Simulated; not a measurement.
# GaSn3 (I4/mmm) in the unnamed code: convergence with wavefunction cutoff

Aim: find how far wavefunction cutoff must go before the results for GaSn3 settle, at PBEsol. This setting moves, with any that are tied to it; all else stays.

Program: the unnamed code. These are calculated values, not measurements. Logs are shortened: lines on timing, memory, paths and dates and some standing lists are left out, and cuts for length are marked.

## (1) Starting point

Symmetry: I4/mmm, No. 139, tetragonal system. The conventional cell has a = 4.545 Å, b = 4.545 Å, c = 9.821 Å, α = 90.00°, β = 90.00°, γ = 90.00°. Sn (site symmetry 4/mmm) is surrounded by 4 Ga at 3.21 Å and 8 Sn at 3.35 Å. Sn (site symmetry -4m2) is surrounded by 8 Sn at 3.21 to 3.35 Å and 4 Ga at 3.35 Å. Ga (site symmetry 4/mmm) is surrounded by 12 Sn at 3.21 to 3.35 Å.

The cell comes from a database or a generator and needn't be the stable form of this composition.

## (2) With wavefunction cutoff 400 eV

Input file input.yaml:

```yaml
crystal:
  lattice:
    - [-2.27240395, 2.27240395, 4.91073425]
    - [2.27240395, -2.27240395, 4.91073425]
    - [2.27240395, 2.27240395, -4.91073425]
  atoms:
    - { symbol: Sn, position: [0.5, 0.5, 0.0] }
    - { symbol: Sn, position: [0.25, 0.75, 0.5] }
    - { symbol: Sn, position: [0.75, 0.25, 0.5] }
    - { symbol: Ga, position: [0.0, 0.0, 0.0] }
hamiltonian:
  xc: pbesol
  pseudopotentials: { kind: paw, source: jth, xc_functional: pbe }
kpoints:
  mp_grid: { grid: [7, 7, 7] }
scf:
  occupations: { method: fermi_dirac, width: 0.1 }
output:
  forces: true
  stress: true
  eigenvalues: true
basis:
  ecutwfc: "400 eV"
```

Potentials or basis: JTH PAW.

Run with:

```bash
> dft run input.yaml --threads 2 --pin off --max-ram 5632MiB --backend cpu --events-out ev --progress --plain --runs-dir out
```

What it wrote:

```text
Warning: basis.ecutwfc = 400 eV is below the records' recommended 6600 eV, and the density's cutoff is lower with it unless basis.ecutrho_ratio is high enough to keep the records' density cutoff: compare with a run at a higher cutoff
Warning: the checks of this Sn dataset prove no rule for summing its radial tables, as where they were carried onto another mesh than they were made on, and Gregory's rule is taken, under which a leading mesh point left out moves its sums only by what lay on the interval it spanned. That does not make them correct, and they differ from Quantum ESPRESSO's on this file; a re-export a fraction of a mesh step off can move them. hamiltonian.pseudopotentials.radial_quadrature: simpson_from_first_knot sums it by `pw.x`'s rule; on a PAW file no value gives `pw.x`'s numbers. What more to know: hamiltonian.pseudopotentials.radial_quadrature, in the input reference
Warning: the checks of this Ga dataset prove no rule for summing its radial tables, as where they were carried onto another mesh than they were made on, and Gregory's rule is taken, under which a leading mesh point left out moves its sums only by what lay on the interval it spanned. That does not make them correct, and they differ from Quantum ESPRESSO's on this file; a re-export a fraction of a mesh step off can move them. hamiltonian.pseudopotentials.radial_quadrature: simpson_from_first_knot sums it by `pw.x`'s rule; on a PAW file no value gives `pw.x`'s numbers. What more to know: hamiltonian.pseudopotentials.radial_quadrature, in the input reference
Warning: RAYON_NUM_THREADS=2 ignored (pool sized by the plan → 2); use --threads N
Engine: dft, aarch64-unknown-linux-gnu
Pseudopotentials: kind: paw
Pseudopotential: Sn, paw, valence charge 14, recommended cutoff 6600 eV (normal), Sn.paw
Pseudopotential: Ga, paw, valence charge 13, recommended cutoff 3600 eV (normal), Ga.paw
Functional definition: PBEsol
  exchange = pbesol_x
  correlation = pbesol_c
Crystal: 4 atoms, lattice volume = 101.433 Å³
Basis set: ecut = 400 eV, 1881 PW (Γ), exchange–correlation on 80×80×80 points (8 copies of the dense FFT grid, shifted against one another)
Bands: 33, of which v1, the nominal top of the filled ones, is band 28 counted from 1 (27 counted from 0)
Symmetry: 16 space group operations
Space group: I4/mmm (ITA 139), of the structure as read, at distance tolerance 4.7e-5 Å
k-points: 40 of 343
Non-local potential: Sn, projectors of the file, l = 0: 2, l = 1: 2, l = 2: 2
Non-local potential: Ga, projectors of the file, l = 0: 2, l = 1: 2, l = 2: 2
PAW form: soft (Blöchl's): semilocal exchange-correlation on the pseudo side does not see the compensation charge
PAW frozen core: Sn, regenerated for the run's functional, and the local potential with it (the file was generated under x = pbe(κ = 0.804, μ = 0.2195149727645171), c = pbe(β = 0.06672455060314922))
PAW frozen core: Ga, regenerated for the run's functional, and the local potential with it (the file was generated under x = pbe(κ = 0.804, μ = 0.2195149727645171), c = pbe(β = 0.06672455060314922))
PAW one-centre angular grid: Sn, 590 points (default); XC on 96 Gauss nodes
PAW one-centre angular grid: Ga, 590 points (default); XC on 64 Gauss nodes
Initial density: superposition of atomic densities (chi_scale 0.1, normalization cell, long waves kept (reshape's long-wave potential 0.00 eV rms))
Initial wavefunctions: pseudopotential atomic-orbital guess
Functional: x = pbesol(κ = 0.804, μ = 0.12345679012345678), c = pbesol(β = 0.046)
SCF iter   1: F=—  HF=-21562.139177 eV  |F-HF|=—  |Δ(HF+E_count)|=         —  Δρ=1.71e-2  dr2=4.34e-1  ethr=3.10e-3  ⟨swp⟩=6.8  Hψ=6111  notcnv=0
preconditioner: auto → Kerker (q_TF=auto, 2.464 Å⁻¹)  [metal: Δε(μ)=0.113 eV  Ē_g=17.724 eV  σ=0.100 eV  W_gap=0.26  n_scr=30 (ndim 8)  ℏωp=27.3 eV  f_vac=0.000  D(μ)=1.46/eV (n_scr^D=10)]
SCF iter   2: F=—  HF=-21562.045347 eV  |F-HF|=—  |Δ(HF+E_count)|=   9.38e-2  Δρ=9.08e-3  dr2=1.55e-1  ethr=7.89e-4  ⟨swp⟩=2.0  Hψ=1806  notcnv=0
SCF iter   3: F=—  HF=-21561.988069 eV  |F-HF|=—  |Δ(HF+E_count)|=   5.73e-2  Δρ=3.09e-3  dr2=1.02e-2  ethr=2.82e-4  ⟨swp⟩=2.0  Hψ=2638  notcnv=0
SCF iter   4: F=—  HF=-21561.986069 eV  |F-HF|=—  |Δ(HF+E_count)|=   2.00e-3  Δρ=5.81e-4  dr2=2.77e-4  ethr=1.85e-5  ⟨swp⟩=3.0  Hψ=2566  notcnv=0
SCF iter   5: F=—  HF=-21561.985817 eV  |F-HF|=—  |Δ(HF+E_count)|=   2.52e-4  Δρ=1.91e-4  dr2=3.04e-5  ethr=5.03e-7  ⟨swp⟩=2.1  Hψ=1945  notcnv=0
SCF iter   6: F=—  HF=-21561.985930 eV  |F-HF|=—  |Δ(HF+E_count)|=   1.13e-4  Δρ=1.06e-4  dr2=8.41e-6  ethr=5.53e-8  ⟨swp⟩=2.0  Hψ=2423  notcnv=0  defer=1
SCF iter   7: F=—  HF=-21561.985930 eV  |F-HF|=—  |Δ(HF+E_count)|=   1.45e-7  Δρ=3.02e-5  dr2=8.51e-7  ethr=1.53e-8  ⟨swp⟩=2.0  Hψ=2391  notcnv=0  defer=1
SCF iter   8: F=-21561.985930 eV  HF=-21561.985930 eV  |F-HF|=1.64e-8  |Δ(HF+E_count)|=   1.79e-7  Δρ=3.89e-6  dr2=3.76e-8  ethr=1.82e-10  ⟨swp⟩=6.3  Hψ=5016  notcnv=0
SCF 1 converged in 8 iterations: F = -21561.985930 eV  dr2 = 3.76e-8
SCF converged after 8 iterations
Free energy (F): -21561.985930 eV
Harris-Foulkes:  -21561.985930 eV  (|F-HF|=1.64e-8)
Internal energy: -21561.934817 eV  (E = F + TS)
E sigma→0 (E₀):  -21561.960373 eV
Entropy (-TS):   -0.051113 eV (-12.778 meV/atom)
Fermi energy:    10.178723 eV
--- Per-component energies (eV) ---
  E_band       = -298.625567
  E_kinetic    = 1088.999391
  E_local      = -6804.446831  (includes V_loc(G=0)·N_el)
  E_nonlocal   = 2410.784344
  E_hartree    = 2550.750600
  E_xc         = -599.564454
  E_vxc        = -427.630825  (∫ρ·V_xc dr)
  E_paw        = -14855.389162  (= ΣΔE_a)
  E_vpaw       = -1667.811106  (= ΣTr[D̂ρ^β])
  E_aug_tail   = -0.021935  (compensation charges beyond the density's cutoff)
  E_ewald      = -5354.762581
  E_core_change = 1.715810  (= ΣΔE_core)
  E_smearing   = -0.051113  (= −TS)
  E_closure    = 0.000000  (closes the sum)
  Σ components = -21561.985930   (vs F -21561.985930, Δ=0.00e0)
--- Forces (eV/Å), atoms counted from 1 ---
  atom   1  Sn    -0.00000000     0.00000000    -0.00000000
  atom   2  Sn    -0.00000000     0.00000000     0.00000000
  atom   3  Sn    -0.00000000    -0.00000000     0.00000000
  atom   4  Ga     0.00000000     0.00000000    -0.00000000
  max |Σ_I F_I| component: 6.94e-18 eV/Å
--- Stress (GPa, compression-positive) ---
       -1.537748      -0.000000       0.000000
       -0.000000      -1.537748       0.000000
        0.000000       0.000000      -1.328498
  P = ⅓ Tr σ = -1.4680 GPa (-14.680 kbar)
--- Band table (eV; the first three rows and the last of 40) ---
  k-point 0: bands = ["-11.3913", "-11.2998", "-11.2913", "-11.2768", "-11.2768", "-11.2454", "-11.2454", "-11.2328", "-11.2195", "-11.2186", "-11.1483", "-11.1312", "-11.1312", "-11.1288", "-11.0419", "-4.5985", "-4.5936", "-4.5936", "-4.5926", "-4.5897", "-0.9493", "4.9065", "6.2456", "6.3046", "6.9875", "8.4550", "8.4550", "9.0732", "9.0732", "10.5949", "10.7432", "13.5124", "13.5124"]
  k-point 1: bands = ["-11.3645", "-11.2925", "-11.2876", "-11.2741", "-11.2584", "-11.2566", "-11.2508", "-11.2168", "-11.2102", "-11.2079", "-11.1636", "-11.1475", "-11.1414", "-11.1350", "-11.0702", "-4.5972", "-4.5947", "-4.5944", "-4.5929", "-4.5907", "-0.6435", "4.9847", "5.1785", "6.0975", "6.6148", "7.4738", "7.8425", "10.1982", "10.5764", "11.1428", "12.2111", "12.2749", "13.8483"]
  k-point 2: bands = ["-11.3294", "-11.2889", "-11.2854", "-11.2687", "-11.2503", "-11.2403", "-11.2307", "-11.2259", "-11.1988", "-11.1875", "-11.1793", "-11.1766", "-11.1622", "-11.1543", "-11.0938", "-4.6002", "-4.5972", "-4.5956", "-4.5938", "-4.5859", "0.2751", "4.0578", "4.5300", "5.6996", "6.1965", "6.6076", "7.7296", "8.3231", "13.0913", "13.2552", "13.7241", "14.1357", "14.5944"]
  k-point 39: bands = ["-11.3710", "-11.3368", "-11.3343", "-11.3252", "-11.2673", "-11.2636", "-11.2273", "-11.2008", "-11.1749", "-11.1717", "-11.1521", "-11.1357", "-11.1298", "-11.1214", "-11.0600", "-4.5970", "-4.5927", "-4.5917", "-4.5914", "-4.5913", "0.5427", "1.1372", "4.6128", "6.3424", "7.1756", "8.8414", "11.5252", "11.7869", "12.3715", "12.6958", "12.8985", "13.3070", "14.0967"]
```

Run time: 3.1 s. Hardware: 2 threads of Arm Neoverse V2, shared host; peak memory 0.38 GiB.

What came out:

| Quantity | Value |
| --- | --- |
| Free energy | -21561.9859 eV |
| Pressure | -1.5 GPa |
| Band gap on the k mesh | none (metal or under the smearing width) |

## (3) With wavefunction cutoff 500 eV

input.yaml: that of step 2 with these lines changed.

```diff
@@ -22,2 +22,2 @@
 basis:
-  ecutwfc: "400 eV"
+  ecutwfc: "500 eV"
```

Potentials or basis: JTH PAW.

Run with:

```bash
> dft run input.yaml --threads 2 --pin off --max-ram 5632MiB --backend cpu --events-out ev --progress --plain --runs-dir out
```

It took 3.3 s on 2 threads of Arm Neoverse V2, shared host; peak memory 0.44 GiB.

What came out:

| Property | Result |
| --- | --- |
| Free energy | -21562.1060 eV |
| Pressure | -1.5 GPa |
| Band gap on the k mesh | none (metal or under the smearing width) |

## (4) With wavefunction cutoff 600 eV

input.yaml: that of step 3 with these lines changed.

```diff
@@ -22,2 +22,2 @@
 basis:
-  ecutwfc: "500 eV"
+  ecutwfc: "600 eV"
```

Run with:

```bash
> dft run input.yaml --threads 2 --pin off --max-ram 5632MiB --backend cpu --events-out ev --progress --plain --runs-dir out
```

Wall time 4 s (2 threads of Arm Neoverse V2, shared host); peak memory 0.49 GiB.

Results:

* Free energy: -21562.1367 eV
* Pressure: -1.5 GPa
* Band gap on the k mesh: none (metal or under the smearing width)

## (5) With wavefunction cutoff 700 eV

input.yaml: that of step 4 with these lines changed.

```diff
@@ -22,2 +22,2 @@
 basis:
-  ecutwfc: "600 eV"
+  ecutwfc: "700 eV"
```

Run with:

```bash
> dft run input.yaml --threads 2 --pin off --max-ram 5632MiB --backend cpu --events-out ev --progress --plain --runs-dir out
```

It took 5.5 s on 2 threads of Arm Neoverse V2, shared host; peak memory 0.56 GiB.

Results:

* Free energy: -21562.1728 eV
* Pressure: -1.5 GPa
* Band gap on the k mesh: none (metal or under the smearing width)

## (6) With wavefunction cutoff 850 eV

input.yaml: that of step 5 with these lines changed.

```diff
@@ -22,2 +22,2 @@
 basis:
-  ecutwfc: "700 eV"
+  ecutwfc: "850 eV"
```

Potentials or basis: JTH PAW.

Run with:

```bash
> dft run input.yaml --threads 2 --pin off --max-ram 5632MiB --backend cpu --events-out ev --progress --plain --runs-dir out
```

Wall time 7 s (2 threads of Arm Neoverse V2, shared host); peak memory 0.67 GiB.

It converged, with:

- Free energy: -21562.2337 eV
- Pressure: -1.5 GPa
- Band gap on the k mesh: none (metal or under the smearing width)

## (7) With wavefunction cutoff 1000 eV

input.yaml: that of step 6 with these lines changed.

```diff
@@ -22,2 +22,2 @@
 basis:
-  ecutwfc: "850 eV"
+  ecutwfc: "1000 eV"
```

Run with:

```bash
> dft run input.yaml --threads 2 --pin off --max-ram 5632MiB --backend cpu --events-out ev --progress --plain --runs-dir out
```

It took 9.3 s on 2 threads of Arm Neoverse V2, shared host; peak memory 0.77 GiB.

It converged, with:

```
Free energy            : -21562.2411 eV
Pressure               : -1.5 GPa
Band gap on the k mesh : none (metal or under the smearing width)
```

## (8) With wavefunction cutoff 1200 eV

input.yaml: that of step 7 with these lines changed.

```diff
@@ -22,2 +22,2 @@
 basis:
-  ecutwfc: "1000 eV"
+  ecutwfc: "1200 eV"
```

Run with:

```bash
> dft run input.yaml --threads 2 --pin off --max-ram 5632MiB --backend cpu --events-out ev --progress --plain --runs-dir out
```

It took 12 s on 2 threads of Arm Neoverse V2, shared host; peak memory 0.95 GiB.

The run converged. Its results:

| Quantity | Value |
| --- | --- |
| Free energy | -21562.2678 eV |
| Pressure | -1.5 GPa |
| Band gap on the k mesh | none (metal or under the smearing width) |

## (9) With wavefunction cutoff 1400 eV

input.yaml: that of step 8 with these lines changed.

```diff
@@ -22,2 +22,2 @@
 basis:
-  ecutwfc: "1200 eV"
+  ecutwfc: "1400 eV"
```

Potentials or basis: JTH PAW.

Run with:

```bash
> dft run input.yaml --threads 2 --pin off --max-ram 5632MiB --backend cpu --events-out ev --progress --plain --runs-dir out
```

Run time: 16 s. Hardware: 2 threads of Arm Neoverse V2, shared host; peak memory 1.1 GiB.

Results (log left out):

- Free energy: -21562.2813 eV
- Pressure: -1.5 GPa
- Band gap on the k mesh: none (metal or under the smearing width)

## (10) With wavefunction cutoff 1700 eV

input.yaml: that of step 9 with these lines changed.

```diff
@@ -22,2 +22,2 @@
 basis:
-  ecutwfc: "1400 eV"
+  ecutwfc: "1700 eV"
```

Run with:

```bash
> dft run input.yaml --threads 2 --pin off --max-ram 5632MiB --backend cpu --events-out ev --progress --plain --runs-dir out
```

It took 19 s on 2 threads of Arm Neoverse V2, shared host; peak memory 1.4 GiB.

Results (log left out):

```yaml
Free_energy: -21562.3643 eV
Pressure: -1.5 GPa
Band_gap_on_the_k_mesh: none (metal or under the smearing width)
```

## (11) The series at a glance

```csv
wavefunction cutoff,"energy less the tightest run, at zero smearing (meV/atom)",SCF cycles,CPU time (s),peak memory (GiB)
400 eV,94.59,8,6,0.38
500 eV,64.59,8,6.4,0.44
600 eV,56.91,8,7.9,0.49
700 eV,47.89,8,11,0.56
850 eV,32.66,8,14,0.67
1000 eV,30.82,8,18,0.77
1200 eV,24.14,8,24,0.95
1400 eV,20.76,8,31,1.1
1700 eV,0.00,8,39,1.4
```

Not settled before the last step: the energy (to 1 meV/atom). The tightest run that finished is the yardstick and may itself not be fully converged.

Caveats: the cutoff lies under the one recommended for these potentials.
